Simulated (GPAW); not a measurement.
Runs of GPAW 26.7.0 on GaGe. The structure is cubic, space group F-43m (No. 216). Conventional cell: a = 5.796 Å, b = 5.796 Å, c = 5.796 Å, α = 90.00°, β = 90.00°, γ = 90.00°. Around Ge (site symmetry -43m) lie 4 Ga at 2.51 Å. Ga (site symmetry -43m) has 4 Ge at 2.51 Å as nearest neighbours. The cell comes from a database or a generator and needn't be the stable form of this composition.

```tsv
task	level	potentials or basis	cell	k mesh	cutoff (eV)	optimizer	fmax	max steps	convergence	band path	gap on the mesh (eV)	pressure (GPa)	relaxed volume (Å³/atom)
relaxation of cell and atoms	PBEsol	PAW data sets generated in the run's folder for this functional, pw	relaxed	8 × 8 × 8	600	BFGS	0.02 eV/Å	60	density=1e-05 forces=0.0001	-	none	0.1	23.49
relaxation of cell and atoms	PBEsol+D3	PAW data sets generated in the run's folder for this functional, pw	relaxed	8 × 8 × 8	600	BFGS	0.02 eV/Å	60	density=1e-05 forces=0.0001	-	none	0.0	23.16
relaxation of cell and atoms	PBEsol+D4	PAW data sets generated in the run's folder for this functional, pw	relaxed	8 × 8 × 8	600	BFGS	0.02 eV/Å	60	density=1e-05 forces=0.0001	-	none	0.0	(b)
band structure	LDA	the program's PAW data sets (release 1.2.1) made for this functional, pw	as given	8 × 8 × 8	600	-	-	-	-	GXWKGLUWLK,UX	-	(a)	-
relaxation of cell and atoms	PBEsol+D3(BJ)+ATM	PAW data sets generated in the run's folder for this functional, pw	relaxed	8 × 8 × 8	600	BFGS	0.02 eV/Å	60	density=1e-05 forces=0.0001	-	none	0.0	22.92
band structure	PBEsol	PAW data sets generated in the run's folder for this functional, pw	as given	8 × 8 × 8	600	-	-	-	-	GXWKGLUWLK,UX	-	-1.8	-
single point	PBEsol	PAW data sets generated in the run's folder for this functional, pw	as given	8 × 8 × 8	600	-	-	-	-	-	none	-1.8	-
single point	PBEsol	PAW data sets generated in the run's folder for this functional, pw	atoms moved at random, drawn with an rms of 0.05 Å	8 × 8 × 8	600	-	-	-	-	-	none	-1.7	-
```

Alike in all rows: no spin polarisation; smearing fermi-dirac 0.05 eV.

Problem. Fill in the values left out.

Solution. (a) -3.5; (b) 23.02.

Caveats: the real-space grid changes only in steps as the cell moves (some runs); pairwise dispersion overbinds metals, which lowers pressure and volume (some runs).

A k mesh can miss the band edges, and the runs leave out spin-orbit coupling on Ga, Ge.

A gap of «none» marks a metal or a gap under the smearing width.

Timing: 8 timed runs behind this (inputs of 2 atoms) needed 10 to 62 s of wall time each (median 29 s), on one thread of Arm Neoverse V2. For example: LDA band structure, 24 s; PBEsol cell relaxation, 24 s; PBEsol band structure, 26 s; PBEsol+D3 cell relaxation, 31 s; PBEsol single point (2 runs), 10 to 62 s each; PBEsol+D4 cell relaxation, 58 s. This isn't a like-for-like benchmark. The hosts were shared, so the times are rough.
